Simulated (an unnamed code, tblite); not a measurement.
**Mer-VF3(H2O)3 (F₃H₆O₃V): spin-state energies by level**

Is the triplet the ground state of mer-VF3(H2O)3 (F₃H₆O₃V)? Other spin states are computed and compared level by level.

Computed with the unnamed code, Gaussian basis. Level: as each input shows.

The runs, in order: singlet, relaxed (GFN1-xTB, GFN2-xTB, PBE0-D4/def2-TZVP, PBE-D4/def2-TZVP, r2SCAN-D4/def2-TZVP, ωB97M-V/def2-TZVP, HSE06-D4/def2-TZVP, CAM-B3LYP-D4/def2-TZVP, r2SCAN0-D4/def2-TZVP, HF/def2-TZVP, LC-ωPBE(0.10)/def2-SVP, LC-ωPBE(0.15)/def2-SVP, LC-ωPBE(0.20)/def2-SVP, LC-ωPBE(0.30)/def2-SVP, HF/STO-3G, MP2/def2-TZVP); broken-symmetry singlet, at the geometry of the singlet (PBE0-D4/def2-TZVP, PBE-D4/def2-TZVP, r2SCAN-D4/def2-TZVP); the triplet's energies come from earlier runs.

## 1. The relaxed structure

The triplet was relaxed beforehand with r2SCAN-D4/def2-SVP.

13 atoms, charge 0, spin multiplicity 3.

Atoms are counted from 1 here; the program's logs count them from 0.

Bond lengths: V1–F2 1.822 Å, V1–F3 1.869 Å, V1–F4 1.796 Å, V1–O5 2.203 Å, V1–O8 2.125 Å, V1–O11 2.144 Å, O5–H6 0.967 Å, O5–H7 0.971 Å, O8–H9 0.972 Å, O8–H10 0.977 Å, O11–H12 0.973 Å, O11–H13 0.982 Å. Angles: F2–V1–F3 153.9°, F2–V1–F4 103.2°, F2–V1–O5 79.3°, F2–V1–O8 81.8°, F2–V1–O11 98.9°, F3–V1–F4 102.3°, F3–V1–O5 75.5°, F3–V1–O8 104.8°, F3–V1–O11 77.4°, F4–V1–O5 176.2°, F4–V1–O8 87.3°, F4–V1–O11 86.3°, O5–V1–O8 90.2°, O5–V1–O11 96.1°, O8–V1–O11 173.6°, V1–O5–H6 111.3°, V1–O5–H7 99.6°, H6–O5–H7 108.2° and more.

Geometry (Å):

```xyz
13
F3H6O3V
V     0.29825    0.06414    0.00791
F    -0.05594    0.48136    1.74620
F    -0.16375   -0.52929   -1.70332
F     2.09318    0.05462   -0.05427
O    -1.90253    0.15983   -0.03502
H    -2.28929   -0.31308    0.71500
H    -2.07154   -0.35713   -0.83990
O     0.40272    2.17952   -0.16101
H     1.36515    2.30658   -0.21560
H     0.19359    2.31034    0.78483
O     0.43050   -2.06745    0.19948
H     1.38950   -2.16430    0.32875
H     0.31016   -2.12510   -0.77307
```

Formally the metal is d2. No spin-orbit coupling is included.

## 2. Relaxing the singlet

Contents of in.yaml:

```yaml
crystal:
  periodic: [false, false, false]
  atoms:
    - {symbol: V, position_ang: [0.298249, 0.064137, 0.007910]}
    - {symbol: F, position_ang: [-0.055944, 0.481359, 1.746202]}
    - {symbol: F, position_ang: [-0.163752, -0.529288, -1.703319]}
    - {symbol: F, position_ang: [2.093182, 0.054616, -0.054272]}
    - {symbol: O, position_ang: [-1.902526, 0.159832, -0.035018]}
    - {symbol: H, position_ang: [-2.289291, -0.313077, 0.715004]}
    - {symbol: H, position_ang: [-2.071537, -0.357133, -0.839896]}
    - {symbol: O, position_ang: [0.402722, 2.179519, -0.161006]}
    - {symbol: H, position_ang: [1.365151, 2.306575, -0.215604]}
    - {symbol: H, position_ang: [0.193587, 2.310339, 0.784834]}
    - {symbol: O, position_ang: [0.430496, -2.067453, 0.199481]}
    - {symbol: H, position_ang: [1.389498, -2.164304, 0.328747]}
    - {symbol: H, position_ang: [0.310155, -2.125103, -0.773065]}
basis:
  gaussian: {orbitals: def2-SVP}
hamiltonian: {xc: r2scan, dispersion: d4}
scf: {lower_state_search: "off"}
output: {orbitals: {seedname: orbitals}}
relax: {f_tol: 0.02, max_steps: 100}
```

The run is started by

```bash
> dft run in.yaml --threads 4 --pin off --events-out ev --progress --plain --max-ram 8704MiB
```

Standard output:

```text
Functional definition: r2SCAN
  name "r2SCAN"
  cite "Furness, Kaplan, Ning, Perdew & Sun, J. Phys. Chem. Lett. 11, 8208 (2020) doi:10.1021/acs.jpclett.0c02405"
  cite "Furness, Kaplan, Ning, Perdew & Sun, J. Phys. Chem. Lett. 11, 9248 (2020) doi:10.1021/acs.jpclett.0c03077"
  parent r2scan
  parameter k0 = 0.174
  parameter k1 = 0.065
  parameter a1 = 4.9479
  exchange = r2scan_x(k0 = k0, k1 = k1, a1 = a1)
  correlation = r2scan_c
these checks for a lower state are left out or cut short: stability, starts, cluster_reference, orbital_swaps, neighbouring_geometries, increment
1603 factors; their error is unknown
mean field evaluation 1: about -40048.0474 eV, gradient 8.9e1 eV
mean field evaluation 2: about -39977.2899 eV, gradient 2.4e2 eV
mean field evaluation 4: about -40018.2389 eV, gradient 1.7e2 eV
mean field evaluation 8: about -40060.5677 eV, gradient 6.7e-2 eV
mean field -40060.56769645 eV, -1472.1987088165 hartree, gradient 1.6e-6 eV, S^2 0.000000; 0 other end points of the search recorded, 0 dependent functions left out
the calculation of the forces begins
reference -40060.56773658 eV, -1472.1987102913 hartree; 40, 40 occupied and 105, 105 virtual orbitals, 1603 factors
relax step   1: F+E_penalty+E_count = -40060.62941024 eV  Δ(F+E_penalty+E_count) = +0.000e0 eV  max|allowed force component| = 1.618e0 eV/Å  Δτ_max = 0.0000 Å  (41 SCF iters, accepted)
these checks for a lower state are left out or cut short: stability, starts, cluster_reference, orbital_swaps, neighbouring_geometries, increment
1603 factors; their error is unknown
mean field evaluation 16: about -40060.6737 eV, gradient 3.2e-1 eV
mean field -40060.67459976 eV, -1472.2026374405 hartree, gradient 2.7e-6 eV, S^2 0.000000; 0 other end points of the search recorded, 0 dependent functions left out
the calculation of the forces begins
reference -40060.67463994 eV, -1472.2026389173 hartree; 40, 40 occupied and 105, 105 virtual orbitals, 1603 factors
relax step   2: F+E_penalty+E_count = -40060.73627822 eV  Δ(F+E_penalty+E_count) = -1.069e-1 eV  max|allowed force component| = 7.294e-1 eV/Å  Δτ_max = 0.1134 Å  (30 SCF iters, accepted)
these checks for a lower state are left out or cut short: stability, starts, cluster_reference, orbital_swaps, neighbouring_geometries, increment
1603 factors; their error is unknown
mean field -40060.73473955 eV, -1472.2048475373 hartree, gradient 1.6e-6 eV, S^2 0.000000; 0 other end points of the search recorded, 0 dependent functions left out
the calculation of the forces begins
reference -40060.73477976 eV, -1472.2048490147 hartree; 40, 40 occupied and 105, 105 virtual orbitals, 1603 factors
relax step   3: F+E_penalty+E_count = -40060.79649200 eV  Δ(F+E_penalty+E_count) = -6.021e-2 eV  max|allowed force component| = 6.094e-1 eV/Å  Δτ_max = 0.1183 Å  (30 SCF iters, accepted)
[... from here on, the SCF cycles and remarks between the steps are left out ...]
relax step   4: F+E_penalty+E_count = -40060.82516865 eV  Δ(F+E_penalty+E_count) = -2.868e-2 eV  max|allowed force component| = 2.534e-1 eV/Å  Δτ_max = 0.0809 Å  (30 SCF iters, accepted)
relax step   5: F+E_penalty+E_count = -40060.85359027 eV  Δ(F+E_penalty+E_count) = -2.842e-2 eV  max|allowed force component| = 2.345e-1 eV/Å  Δτ_max = 0.1039 Å  (27 SCF iters, accepted)
relax step   6: F+E_penalty+E_count = -40060.84885329 eV  Δ(F+E_penalty+E_count) = +4.737e-3 eV  max|allowed force component| = 2.437e-1 eV/Å  Δτ_max = 0.1425 Å  (29 SCF iters, rejected (line search))
relax step   7: F+E_penalty+E_count = -40060.86127775 eV  Δ(F+E_penalty+E_count) = -7.687e-3 eV  max|allowed force component| = 1.269e-1 eV/Å  Δτ_max = 0.0690 Å  (26 SCF iters, accepted)
relax step   8: F+E_penalty+E_count = -40060.86240635 eV  Δ(F+E_penalty+E_count) = -1.129e-3 eV  max|allowed force component| = 2.934e-2 eV/Å  Δτ_max = 0.0202 Å  (26 SCF iters, accepted)
relax step   9: F+E_penalty+E_count = -40060.86291974 eV  Δ(F+E_penalty+E_count) = -5.134e-4 eV  max|allowed force component| = 3.043e-2 eV/Å  Δτ_max = 0.0136 Å  (26 SCF iters, accepted)
relax step  10: F+E_penalty+E_count = -40060.86328357 eV  Δ(F+E_penalty+E_count) = -3.638e-4 eV  max|allowed force component| = 2.279e-2 eV/Å  Δτ_max = 0.0178 Å  (27 SCF iters, accepted)
relax step  11: F+E_penalty+E_count = -40060.86391614 eV  Δ(F+E_penalty+E_count) = -6.326e-4 eV  max|allowed force component| = 7.263e-2 eV/Å  Δτ_max = 0.0622 Å  (25 SCF iters, accepted)
relax step  12: F+E_penalty+E_count = -40060.86426503 eV  Δ(F+E_penalty+E_count) = -3.489e-4 eV  max|allowed force component| = 4.833e-2 eV/Å  Δτ_max = 0.0100 Å  (26 SCF iters, accepted)
relax step  13: F+E_penalty+E_count = -40060.86497651 eV  Δ(F+E_penalty+E_count) = -7.115e-4 eV  max|allowed force component| = 5.088e-2 eV/Å  Δτ_max = 0.0497 Å  (25 SCF iters, accepted)
relax step  14: F+E_penalty+E_count = -40060.86524600 eV  Δ(F+E_penalty+E_count) = -2.695e-4 eV  max|allowed force component| = 1.175e-1 eV/Å  Δτ_max = 0.0629 Å  (25 SCF iters, accepted)
relax step  15: F+E_penalty+E_count = -40060.86557053 eV  Δ(F+E_penalty+E_count) = -3.245e-4 eV  max|allowed force component| = 5.894e-2 eV/Å  Δτ_max = 0.0132 Å  (25 SCF iters, accepted)
relax step  16: F+E_penalty+E_count = -40060.86594810 eV  Δ(F+E_penalty+E_count) = -3.776e-4 eV  max|allowed force component| = 2.174e-2 eV/Å  Δτ_max = 0.0410 Å  (25 SCF iters, accepted)
relax step  17: F+E_penalty+E_count = -40060.86412848 eV  Δ(F+E_penalty+E_count) = +1.820e-3 eV  max|allowed force component| = 3.935e-1 eV/Å  Δτ_max = 0.1536 Å  (23 SCF iters, rejected (line search))
relax step  18: F+E_penalty+E_count = -40060.86513378 eV  Δ(F+E_penalty+E_count) = +8.143e-4 eV  max|allowed force component| = 7.037e-2 eV/Å  Δτ_max = 0.0206 Å  (23 SCF iters, rejected (line search))
relax step  19: F+E_penalty+E_count = -40060.86611962 eV  Δ(F+E_penalty+E_count) = -1.715e-4 eV  max|allowed force component| = 6.138e-3 eV/Å  Δτ_max = 0.0098 Å  (26 SCF iters, accepted)
relax step  20: F+E_penalty+E_count = -40060.86660962 eV  Δ(F+E_penalty+E_count) = -4.900e-4 eV  max|allowed force component| = 1.867e-2 eV/Å  Δτ_max = 0.0578 Å  (24 SCF iters, accepted)
relax step  21: F+E_penalty+E_count = -40060.86383717 eV  Δ(F+E_penalty+E_count) = +2.772e-3 eV  max|allowed force component| = 4.446e-1 eV/Å  Δτ_max = 0.1499 Å  (23 SCF iters, rejected (line search))
relax step  22: F+E_penalty+E_count = -40060.86693935 eV  Δ(F+E_penalty+E_count) = -3.297e-4 eV  max|allowed force component| = 2.276e-2 eV/Å  Δτ_max = 0.0293 Å  (25 SCF iters, accepted)
relax step  23: F+E_penalty+E_count = -40060.86768153 eV  Δ(F+E_penalty+E_count) = -7.422e-4 eV  max|allowed force component| = 5.791e-2 eV/Å  Δτ_max = 0.0730 Å  (24 SCF iters, accepted)
relax step  24: F+E_penalty+E_count = -40060.86592250 eV  Δ(F+E_penalty+E_count) = +1.759e-3 eV  max|allowed force component| = 3.760e-1 eV/Å  Δτ_max = 0.1096 Å  (23 SCF iters, rejected (line search))
relax step  25: F+E_penalty+E_count = -40060.86838363 eV  Δ(F+E_penalty+E_count) = -7.021e-4 eV  max|allowed force component| = 4.338e-2 eV/Å  Δτ_max = 0.0548 Å  (25 SCF iters, accepted)
relax step  26: F+E_penalty+E_count = -40060.86939058 eV  Δ(F+E_penalty+E_count) = -1.007e-3 eV  max|allowed force component| = 1.130e-1 eV/Å  Δτ_max = 0.0549 Å  (24 SCF iters, accepted)
relax step  27: F+E_penalty+E_count = -40060.86968325 eV  Δ(F+E_penalty+E_count) = -2.927e-4 eV  max|allowed force component| = 2.008e-1 eV/Å  Δτ_max = 0.0581 Å  (24 SCF iters, accepted)
relax step  28: F+E_penalty+E_count = -40060.87050967 eV  Δ(F+E_penalty+E_count) = -8.264e-4 eV  max|allowed force component| = 1.400e-1 eV/Å  Δτ_max = 0.0187 Å  (25 SCF iters, accepted)
relax step  29: F+E_penalty+E_count = -40060.86763362 eV  Δ(F+E_penalty+E_count) = +2.876e-3 eV  max|allowed force component| = 1.195e-1 eV/Å  Δτ_max = 0.0753 Å  (24 SCF iters, rejected (line search))
relax step  30: F+E_penalty+E_count = -40060.87155040 eV  Δ(F+E_penalty+E_count) = -1.041e-3 eV  max|allowed force component| = 3.831e-2 eV/Å  Δτ_max = 0.0373 Å  (25 SCF iters, accepted)
relax step  31: F+E_penalty+E_count = -40060.87189343 eV  Δ(F+E_penalty+E_count) = -3.430e-4 eV  max|allowed force component| = 1.687e-2 eV/Å  Δτ_max = 0.0371 Å  (25 SCF iters, accepted)
relax step  32: F+E_penalty+E_count = -40060.87201889 eV  Δ(F+E_penalty+E_count) = -1.255e-4 eV  max|allowed force component| = 4.199e-2 eV/Å  Δτ_max = 0.0382 Å  (25 SCF iters, accepted)
these checks for a lower state are left out or cut short: stability, starts, cluster_reference, orbital_swaps, neighbouring_geometries, increment
1603 factors; their error is unknown
mean field -40060.81040027 eV, -1472.2076280172 hartree, gradient 1.2e-6 eV, S^2 0.000000; 0 other end points of the search recorded, 0 dependent functions left out
the calculation of the forces begins
reference -40060.81044002 eV, -1472.2076294781 hartree; 40, 40 occupied and 105, 105 virtual orbitals, 1603 factors
relax step  33: F+E_penalty+E_count = -40060.87208789 eV  Δ(F+E_penalty+E_count) = -6.900e-5 eV  max|allowed force component| = 1.081e-2 eV/Å  Δτ_max = 0.0034 Å  (18 SCF iters, accepted)
Total energy: -40060.87212765 eV, -1472.2098964566 hartree
Atom 0 at     0.337633    -0.047058     0.065740 Å, force     0.010811    -0.006273     0.008906 eV/Å
Atom 1 at     0.126418     0.170829     1.789633 Å, force    -0.000749     0.000909    -0.003199 eV/Å
Atom 2 at    -0.149416    -0.366648    -1.633596 Å, force    -0.002147     0.000215    -0.005964 eV/Å
Atom 3 at     2.174603    -0.347909    -0.048942 Å, force    -0.002302     0.000865    -0.001432 eV/Å
Atom 4 at    -1.888527     0.437864     0.067808 Å, force    -0.003367     0.000971     0.001638 eV/Å
Atom 5 at    -2.304172    -0.166017     0.698375 Å, force    -0.000800    -0.000433    -0.000001 eV/Å
Atom 6 at    -2.011351     0.035781    -0.808773 Å, force     0.002086    -0.000543    -0.001628 eV/Å
Atom 7 at     0.393281     2.010053    -0.198803 Å, force     0.001557     0.002508    -0.002928 eV/Å
Atom 8 at     1.202044     2.418179     0.141784 Å, force    -0.000232    -0.000032     0.000743 eV/Å
Atom 9 at    -0.355188     2.452714     0.231606 Å, force    -0.001890     0.000229     0.002161 eV/Å
Atom 10 at     0.578190    -2.173437     0.218038 Å, force    -0.005252    -0.002564     0.004413 eV/Å
Atom 11 at     1.544004    -1.947874     0.151869 Å, force     0.002135     0.002982    -0.001949 eV/Å
Atom 12 at     0.352471    -2.476457    -0.674742 Å, force     0.000151     0.001166    -0.000760 eV/Å
Dipole moment:    -0.693195     0.331613    -0.055951 e Å
Checks for a lower state left out: stability, starts, cluster_reference, orbital_swaps, neighbouring_geometries, increment
```

It took 1.8 min on 4 threads of Arm Neoverse V1, shared host.

The steps of the relaxation: (the energy doesn't fall at every step)

| step | energy from step 1 (eV) | largest force component (eV/Å) |
| --- | --- | --- |
| 1 | 0.0000 | 1.6181 |
| 2 | -0.1069 | 0.7295 |
| 3 | -0.1671 | 0.6094 |
| 4 | -0.1958 | 0.2534 |
| 5 | -0.2242 | 0.2345 |
| 6 | -0.2194 | 0.2437 |
| 7 | -0.2319 | 0.1269 |
| 8 | -0.2330 | 0.0293 |
| 9 | -0.2335 | 0.0304 |
| 10 | -0.2339 | 0.0228 |
| 11 | -0.2345 | 0.0726 |
| 12 | -0.2349 | 0.0483 |
| 13 | -0.2356 | 0.0509 |
| 14 | -0.2358 | 0.1175 |
| 15 | -0.2362 | 0.0589 |
| 16 | -0.2365 | 0.0217 |
| 17 | -0.2347 | 0.3935 |
| 18 | -0.2357 | 0.0704 |
| 19 | -0.2367 | 0.0061 |
| 20 | -0.2372 | 0.0187 |
| 21 | -0.2344 | 0.4446 |
| 22 | -0.2375 | 0.0228 |
| 23 | -0.2383 | 0.0579 |
| 24 | -0.2365 | 0.3760 |
| 25 | -0.2390 | 0.0434 |
| 26 | -0.2400 | 0.1130 |
| 27 | -0.2403 | 0.2008 |
| 28 | -0.2411 | 0.1400 |
| 29 | -0.2382 | 0.1195 |
| 30 | -0.2421 | 0.0383 |
| 31 | -0.2425 | 0.0169 |
| 32 | -0.2426 | 0.0420 |
| 33 | -0.2427 | 0.0108 |

The force was under the threshold of 0.02 eV/Å already at step 19, but the program went on to step 33.

Close pairs (by a distance rule), those that changed most:

| bond | before (Å) | after (Å) | change (Å) |
| --- | --- | --- | --- |
| V1–H12 | 2.502 | 2.253 | -0.249 |
| V1–H13 | 2.324 | 2.540 | +0.215 |
| V1–O5 | 2.203 | 2.278 | +0.075 |
| V1–F3 | 1.869 | 1.796 | -0.073 |
| V1–F2 | 1.822 | 1.750 | -0.072 |
| V1–F4 | 1.796 | 1.865 | +0.069 |
| V1–O8 | 2.125 | 2.075 | -0.050 |
| O11–H12 | 0.973 | 0.994 | +0.021 |

## 3. Singlet, GFN1-xTB

Tight binding, by tblite at 300 K electronic temperature and without a spin-polarisation term:

```python
tblite.interface.Calculator('GFN1-xTB', numbers, positions, charge=0, uhf=0).singlepoint()
```

Energy -929.9990 eV, HOMO -10.08 eV, LUMO -9.68 eV.

## 4. Singlet, GFN2-xTB

Tight binding, by tblite at 300 K electronic temperature and without a spin-polarisation term:

```python
tblite.interface.Calculator('GFN2-xTB', numbers, positions, charge=0, uhf=0).singlepoint()
```

Energy -859.3594 eV, HOMO -9.31 eV, LUMO -8.66 eV.

## 5. Singlet, PBE0-D4/def2-TZVP

start.molden holds the orbitals of an earlier run on this state, given as this run's starting guess.

Contents of in.yaml:

```yaml
crystal:
  periodic: [false, false, false]
  atoms:
    - {symbol: V, position_ang: [0.337633, -0.047058, 0.065740]}
    - {symbol: F, position_ang: [0.126418, 0.170829, 1.789633]}
    - {symbol: F, position_ang: [-0.149416, -0.366648, -1.633596]}
    - {symbol: F, position_ang: [2.174603, -0.347909, -0.048942]}
    - {symbol: O, position_ang: [-1.888527, 0.437864, 0.067808]}
    - {symbol: H, position_ang: [-2.304172, -0.166017, 0.698375]}
    - {symbol: H, position_ang: [-2.011351, 0.035781, -0.808773]}
    - {symbol: O, position_ang: [0.393281, 2.010053, -0.198803]}
    - {symbol: H, position_ang: [1.202044, 2.418179, 0.141784]}
    - {symbol: H, position_ang: [-0.355188, 2.452714, 0.231606]}
    - {symbol: O, position_ang: [0.578190, -2.173437, 0.218038]}
    - {symbol: H, position_ang: [1.544004, -1.947874, 0.151869]}
    - {symbol: H, position_ang: [0.352471, -2.476457, -0.674742]}
basis:
  gaussian: {orbitals: def2-TZVP, initial_orbitals: start.molden}
hamiltonian: {xc: pbe0, dispersion: d4}
scf: {omitted_lower_state_checks: [starts]}
output: {orbitals: {seedname: orbitals}}
```

The command is unchanged.

Standard output (excerpt; [...] marks lines left out):

```text
Functional definition: PBE0
  name "PBE0"
  cite "Adamo & Barone, J. Chem. Phys. 110, 6158 (1999) doi:10.1063/1.478522"
  cite "Perdew, Burke & Ernzerhof, Phys. Rev. Lett. 77, 3865 (1996) doi:10.1103/PhysRevLett.77.3865"
  parent pbe
[...]
1692 factors; their error is unknown
[...]
mean field -40068.86353620 eV, -1472.5035753043 hartree, gradient 2.4e-5 eV, S^2 0.000000; 0 other end points of the search recorded, 0 dependent functions left out
reference -40068.86357237 eV, -1472.5035766335 hartree; 40, 40 occupied and 227, 227 virtual orbitals, 1692 factors
Total energy: -40069.06265751 eV, -1472.5108928774 hartree
Checks for a lower state left out: starts
```

Run time: 7.5 s. Hardware: 4 threads of Arm Neoverse V1, shared host; peak memory 0.93 GiB.

From the report: HOMO -4.89 eV, LUMO -1.29 eV.

## 6. Singlet, PBE-D4/def2-TZVP

Edit in.yaml of step 5 so:

```diff
@@ -18,3 +18,3 @@
   gaussian: {orbitals: def2-TZVP, initial_orbitals: start.molden}
-hamiltonian: {xc: pbe0, dispersion: d4}
+hamiltonian: {xc: pbe, dispersion: d4}
 scf: {omitted_lower_state_checks: [starts]}
```

The command is unchanged.

Standard output (excerpt; [...] marks lines left out):

```text
Functional definition: PBE
  name "PBE"
  cite "Perdew, Burke & Ernzerhof, Phys. Rev. Lett. 77, 3865 (1996) doi:10.1103/PhysRevLett.77.3865"
  parent pbe
[...]
1619 factors; their error is unknown
[...]
mean field -40068.88149535 eV, -1472.5042352908 hartree, gradient 1.9e-5 eV, S^2 0.000000; 0 other end points of the search recorded, 0 dependent functions left out
reference -40068.88155365 eV, -1472.5042374334 hartree; 40, 40 occupied and 227, 227 virtual orbitals, 1619 factors
Total energy: -40069.11630238 eV, -1472.5128642898 hartree
Checks for a lower state left out: starts
```

Run time: 3.8 s. Hardware: 4 threads of Arm Neoverse V1, shared host.

Report: HOMO -2.47 eV, LUMO -2.72 eV. Doubts: an empty level lies below a filled one.

## 7. Singlet, r2SCAN-D4/def2-TZVP

Edit in.yaml of step 6 so:

```diff
@@ -18,3 +18,3 @@
   gaussian: {orbitals: def2-TZVP, initial_orbitals: start.molden}
-hamiltonian: {xc: pbe, dispersion: d4}
+hamiltonian: {xc: r2scan, dispersion: d4}
 scf: {omitted_lower_state_checks: [starts]}
```

The command is unchanged.

Standard output (excerpt; [...] marks lines left out):

```text
Functional definition: r2SCAN
  name "r2SCAN"
  cite "Furness, Kaplan, Ning, Perdew & Sun, J. Phys. Chem. Lett. 11, 8208 (2020) doi:10.1021/acs.jpclett.0c02405"
  cite "Furness, Kaplan, Ning, Perdew & Sun, J. Phys. Chem. Lett. 11, 9248 (2020) doi:10.1021/acs.jpclett.0c03077"
  parent r2scan
[...]
1619 factors; their error is unknown
[...]
mean field -40082.21731737 eV, -1472.9943177106 hartree, gradient 1.7e-5 eV, S^2 0.000000; 0 other end points of the search recorded, 0 dependent functions left out
reference -40082.21733346 eV, -1472.9943183019 hartree; 40, 40 occupied and 227, 227 virtual orbitals, 1619 factors
Total energy: -40082.27902108 eV, -1472.9965852803 hartree
Checks for a lower state left out: starts
```

Run time: 8 s. Hardware: 4 threads of Arm Neoverse V1, shared host.

HOMO -2.81 eV, LUMO -2.56 eV.

## 8. Singlet, ωB97M-V/def2-TZVP

Edit in.yaml of step 7 so:

```diff
@@ -18,3 +18,3 @@
   gaussian: {orbitals: def2-TZVP, initial_orbitals: start.molden}
-hamiltonian: {xc: r2scan, dispersion: d4}
+hamiltonian: {xc: {name: wB97M-V}}
 scf: {omitted_lower_state_checks: [starts]}
```

Same command.

Standard output (excerpt; [...] marks lines left out):

```text
Functional definition: wB97M-V
  name "wB97M-V"
  cite "Mardirossian & Head-Gordon, J. Chem. Phys. 144, 214110 (2016) doi:10.1063/1.4952647"
  cite "Becke, J. Chem. Phys. 107, 8554 (1997) doi:10.1063/1.475007"
  cite "Vydrov & Van Voorhis, J. Chem. Phys. 133, 244103 (2010) doi:10.1063/1.3521275"
  # Of w^i u^j: cxij and so on, Table III.
[...]
  gx(w, u) = 1 - cx + cx01*u + cx10*w
[...]
1638 factors; their error is unknown
363 factors; integrals over basis functions are off by at most 6.7e-6 eV
[...]
mean field -40083.44671784 eV, -1473.0394973446 hartree, gradient 4.3e-5 eV, S^2 0.000000; 0 other end points of the search recorded, 0 dependent functions left out
reference -40083.44677725 eV, -1473.0394995280 hartree; 40, 40 occupied and 227, 227 virtual orbitals, 1638 factors
Total energy: -40083.44677725 eV, -1473.0394995280 hartree
Checks for a lower state left out: starts
```

Wall time 57 s (4 threads of Arm Neoverse V1, shared host); peak memory 1.5 GiB.

HOMO -7.81 eV, LUMO 0.92 eV.

(Continued in part 2 of 2.)
